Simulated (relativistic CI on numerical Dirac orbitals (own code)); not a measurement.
# Fm XX (Fm¹⁹⁺): levels and lines, part 2 of 2

Aim: the low levels of Fm¹⁹⁺, their labels and the strongest lines; runs with one setting changed show what the result hangs on.

Calculated with an in-house relativistic CI code, version 4; Dirac-Coulomb-Breit CI, KLI orbitals optimised for each configuration. Earlier steps stand in the parts before.

## (4) Non-relativistic limit (c × 1000)

Settings of the run:

```ini
atom Fm  Z=100  charge=19  electrons=81
nucleus A=257  rms_radius_fm=5.8852
hamiltonian dirac-coulomb  breit=off  qed=off  c_scale=1000
orbitals kli  potential=per-configuration
slater_scale 1
correlation none
mixing on
configurations
  [Xe] 4f14 5d10 5f 6s2
  [Xe] 4f14 5d10 5f2 6s
  [Xe] 4f14 5d10 6s2 6p
  [Xe] 4f14 5d10 5f 6s 6p
  [Xe] 4f14 5d10 6s 6p2
  [Xe] 4f14 5d10 5f 6s 6d
  [Xe] 4f14 5d10 5g 6s2
  [Xe] 4f14 5d9 5f2 6s2
  [Xe] 4f14 5d10 6s2 6d
  [Xe] 4f14 5d10 5f 6s 6f
  [Xe] 4f14 5d10 5f2 6d
  [Xe] 4f14 5d10 5f 6p 6d
  [Xe] 4f14 5d10 6s2 7s
  [Xe] 4f14 5d10 5f2 5g
  [Xe] 4f14 5d10 5f 6s 6g
  [Xe] 4f14 5d10 6s2 6f
  [Xe] 4f14 5d10 6s 6p 6f
  [Xe] 4f14 5d10 5f 5g 6s
  [Xe] 4f14 5d10 6s 6d2
  [Xe] 4f14 5d10 5f 5g 6p
  [Xe] 4f14 5d10 5f 6s 7s
  [Xe] 4f14 5d10 6s2 7p
  [Xe] 4f14 5d9 5f 5g 6s2
  [Xe] 4f14 5d10 5f3
  [Xe] 4f14 5d9 5f4
  [Xe] 4f14 5d10 5f 6p2
  [Xe] 4f14 5d10 6p3
  [Xe] 4f14 5d10 5g 6p2
  [Xe] 4f14 5d9 5f2 6p2
  [Xe] 4f14 5d10 5f2 6p
  [Xe] 4f14 5d9 5f3 6p
  [Xe] 4f14 5d10 6s 6p 6d
  [Xe] 4f14 5d10 6p2 6d
  [Xe] 4f14 5d10 6p 6d2
  [Xe] 4f14 5d10 5g 6s 6p
  [Xe] 4f14 5d10 5g 6p 6d
end
```

Main fields:

```text
{
  "status": "converged",
  "levels [i, E_cm, J2, conf, term, w_term, w_jj]": [
    [0, 0, 9, "5d10 5f3", "4I*", 1, 0.4548],
    [1, 0.01495243, 11, "5d10 5f3", "4I*", 1, 0.7941],
    [2, 0.03262675, 13, "5d10 5f3", "4I*", 1, 0.8571],
    [3, 0.053018968, 15, "5d10 5f3", "4I*", 1, 0.6122],
    [4, 17944.576, 3, "5d10 5f3", "4S*", 0.9997, 0.5072],
    [5, 18043.437, 3, "5d10 5f3", "4F*", 0.9999, 0.4431],
    [6, 18043.443, 5, "5d10 5f3", "4F*", 0.9999, 0.6071],
    [7, 18043.453, 7, "5d10 5f3", "4F*", 0.9999, 0.653],
    [8, 18043.465, 9, "5d10 5f3", "4F*", 0.9999, 0.5262],
    [9, 19389.448, 9, "5d10 5f3", "2H*", 0.9998, 0.4118],
    [10, 19389.471, 11, "5d10 5f3", "2H*", 0.9998, 0.519],
    [11, 25313.054, 7, "5d10 5f3", "2G*", 0.9999, 0.5581],
    [12, 25313.067, 9, "5d10 5f3", "2G*", 0.9999, 0.4744],
    [13, 28355.923, 5, "5d10 5f3", "4G*", 0.9999, 0.4336],
    [14, 28355.933, 7, "5d10 5f3", "4G*", 0.9999, 0.7468],
    [15, 28355.945, 9, "5d10 5f3", "4G*", 0.9999, 0.745],
    "... 384 more rows left out ..."
  ],
  "n_levels_all": 6358,
  "total_energy [Ha]": -31168.465724,
  "configurations [conf, odd, states, E_av_cm, breit_Ha, qed_Ha, corr_Ha]": [
    ["5d10 5f 6s2", 1, 14, 559153, 0, 0, "-"],
    ["5d10 5f2 6s", 0, 182, 283704, 0, 0, "-"],
    ["5d10 6s2 6p", 1, 6, 1.04228e+06, 0, 0, "-"],
    ["5d10 5f 6s 6p", 0, 168, 755996, 0, 0, "-"],
    ["5d10 6s 6p2", 0, 30, 1.25325e+06, 0, 0, "-"],
    ["5d10 5f 6s 6d", 1, 280, 1.14556e+06, 0, 0, "-"],
    ["5d10 6s2 5g", 0, 18, 1.72236e+06, 0, 0, "-"],
    ["5d9 5f2 6s2", 0, 910, 1.74594e+06, 0, 0, "-"],
    ["5d10 6s2 6d", 0, 10, 1.44629e+06, 0, 0, "-"],
    ["5d10 5f 6s 6f", 0, 392, 1.61656e+06, 0, 0, "-"],
    ["5d10 5f2 6d", 0, 910, 873200, 0, 0, "-"],
    ["5d10 5f 6p 6d", 0, 840, 1.36054e+06, 0, 0, "-"],
    ["5d10 6s2 7s", 0, 2, 1.96789e+06, 0, 0, "-"],
    ["5d10 5f2 5g", 0, 1638, 1.16821e+06, 0, 0, "-"],
    "... 22 more rows left out ..."
  ]
}
```

It took 9.7 s on 1 thread of Arm Neoverse V1, shared host.

How the levels moved (cm⁻¹, from the main run's lowest level): (levels that can't be paired are left out)

| level | main run | shift |
| --- | --- | --- |
| 5f2 6s 4H7/2 | 147256 | -433838.8 |
| 5f2 6s [5f5/2^2 6s] J=9/2 | 153857 | -440440.2 |
| 5f2 6s 4F3/2 | 158659 | -437609.7 |
| 5f2 6s 4F5/2 | 163837 | -442787.6 |
| 5f2 6s 4H11/2 | 172263 | -458846.0 |
| 5f2 6s 4F7/2 | 177150 | -456100.5 |
| 5f2 6s [5f5/2 5f7/2 6s] J=9/2 (ii) | 184615 | -458965.1 |
| 5f2 6s [5f5/2 5f7/2 6s] J=7/2 (ii) | 187227 | -459706.5 |
| 5f2 6s 4H13/2 | 187507 | -474090.3 |

## (5) One common potential

Changes to the settings of step 4:

```diff
@@ -2,4 +2,4 @@
 nucleus A=257  rms_radius_fm=5.8852
-hamiltonian dirac-coulomb  breit=off  qed=off  c_scale=1000
-orbitals kli  potential=per-configuration
+hamiltonian dirac-coulomb  breit=on  qed=on  c_scale=1
+orbitals kli  potential=mean
 slater_scale 1
```

Main fields:

```text
{
  "status": "converged",
  "levels [i, E_cm, J2, conf, term, w_term, w_jj]": [
    [0, 0, 5, "5d10 5f 6s2", "2F*", 0.9865, 0.9865],
    [1, 25390.277, 7, "5d10 5f 6s2", "2F*", 0.9866, 0.9866],
    [2, 94550.104, 1, "5d10 6s2 6p", "2P*", 0.9927, 0.9927],
    [3, 149383.46, 7, "5d10 5f2 6s", "4H", 0.883, 0.9552],
    [4, 155982.33, 9, "5d10 5f2 6s", "4H", 0.6551, 0.8558],
    [5, 160757.19, 3, "5d10 5f2 6s", "4F", 0.8396, 0.8606],
    [6, 165927.35, 5, "5d10 5f2 6s", "4F", 0.6914, 0.7692],
    [7, 174259.41, 11, "5d10 5f2 6s", "4H", 0.9195, 0.9362],
    [8, 178440.07, 9, "5d10 5f2 6s", "2G", 0.309, 0.8998],
    [9, 179137.37, 7, "5d10 5f2 6s", "4F", 0.8501, 0.9708],
    [10, 186659.13, 9, "5d10 5f2 6s", "2H", 0.6498, 0.9094],
    [11, 189232.26, 7, "5d10 5f2 6s", "2G", 0.5581, 0.8835],
    "... 388 more rows left out ..."
  ],
  "n_levels_all": 6358,
  "total_energy [Ha]": -34663.442821,
  "configurations [conf, odd, states, E_av_cm, breit_Ha, qed_Ha, corr_Ha]": [
    ["5d10 5f 6s2", 1, 14, 32228.8, 51.22, 36.69, "-"],
    ["5d10 5f2 6s", 0, 182, 209407, 51.21, 36.67, "-"],
    ["5d10 6s2 6p", 1, 6, 283586, 51.22, 36.69, "-"],
    ["5d10 5f 6s 6p", 0, 168, 456677, 51.21, 36.67, "-"],
    ["5d10 6s 6p2", 0, 30, 725444, 51.22, 36.68, "-"],
    ["5d10 5f 6s 6d", 1, 280, 978094, 51.2, 36.67, "-"],
    ["5d10 6s2 5g", 0, 18, 1.14196e+06, 51.2, 36.69, "-"],
    ["5d9 5f2 6s2", 0, 910, 1.27442e+06, 51.19, 36.68, "-"],
    ["5d10 6s2 6d", 0, 10, 820678, 51.21, 36.69, "-"],
    ["5d10 5f 6s 6f", 0, 392, 1.47222e+06, 51.2, 36.67, "-"],
    ["5d10 5f2 6d", 0, 910, 1.15512e+06, 51.19, 36.66, "-"],
    ["5d10 5f 6p 6d", 0, 840, 1.42298e+06, 51.2, 36.66, "-"],
    ["5d10 6s2 7s", 0, 2, 1.1688e+06, 51.21, 36.69, "-"],
    ["5d10 5f2 5g", 0, 1638, 1.48678e+06, 51.18, 36.66, "-"],
    "... 22 more rows left out ..."
  ]
}
```

Run time: 9.5 s. Hardware: 1 thread of Arm Neoverse V1, shared host.

Shifts of the excitation energies against the main run, counted from its lowest level (cm⁻¹):

| level | main run | shift |
| --- | --- | --- |
| 5f 6s2 2F°7/2 | 25407 | -16.6 |
| 6p 2P°1/2 | 94377 | +173.4 |
| 5f2 6s 4H7/2 | 147256 | +2127.7 |
| 5f2 6s [5f5/2^2 6s] J=9/2 | 153857 | +2125.1 |
| 5f2 6s 4F3/2 | 158659 | +2097.7 |
| 5f2 6s 4F5/2 | 163837 | +2089.9 |
| 5f2 6s 4H11/2 | 172263 | +1996.4 |
| 5f2 6s [5f5/2 5f7/2 6s] J=9/2 | 176428 | +2011.7 |
| 5f2 6s 4F7/2 | 177150 | +1987.0 |
| 5f2 6s [5f5/2 5f7/2 6s] J=9/2 (ii) | 184615 | +2044.1 |
| 5f2 6s [5f5/2 5f7/2 6s] J=7/2 (ii) | 187227 | +2005.5 |
| 5f2 6s 4H13/2 | 187507 | +1922.8 |

## (6) The runs side by side

What follows sums up all 2 parts.

| run | time | mean size of shift, levels followed (cm⁻¹) | lowest level | ionisation energy (eV) |
| --- | --- | --- | --- | --- |
| main run | 12 s | 0 | 5f 6s2 2F°5/2 | 389.20 |
| Slater integrals scaled by 0.9 | 12 s | 644 | 5f 6s2 2F°5/2 | 389.20 |
| non-relativistic limit (c × 1000) | 9.7 s | 451376 | 5f3 4I°9/2 | - |
| one common potential | 9.5 s | 1716 | 5f 6s2 2F°5/2 | - |

The tabulated theoretical ionisation energy (NIST) is 402 eV.

## (7) Results

| quantity | value |
| --- | --- |
| lowest level | 5f 6s2 2F°5/2 |
| first excitation | 5f 6s2 2F°7/2, 25407 cm⁻¹ |
| lowest level of the other parity | 5f2 6s 4H7/2, 147256 cm⁻¹ |
| levels in the model | 6358 |
| fastest E1 line (by rate) to the lowest level among the lowest 400 of 6358 levels | 18.62 nm, from 5f 6s 6p [5f5/2 6s 6p3/2] J=7/2 (ii) |
| ionisation energy | 389.20 eV |
| ionisation energy, tabulated theoretical (NIST) | 402 eV |

The lowest level is 5f 6s2 2F°5/2, 99 % pure in LS and 99 % in jj coupling; over the low levels the means are 77 and 88 %, so jj coupling describes them better. The ionisation energy agrees with the tabulated theoretical value within its uncertainty of 20 eV. Of the changes tried, the run «non-relativistic limit (c × 1000)» moves the low levels most, by 451376 cm⁻¹ on average. Low levels that differ in the count of f electrons can be misplaced by several ten thousand cm⁻¹. Lifetimes count radiative decay inside the model alone.
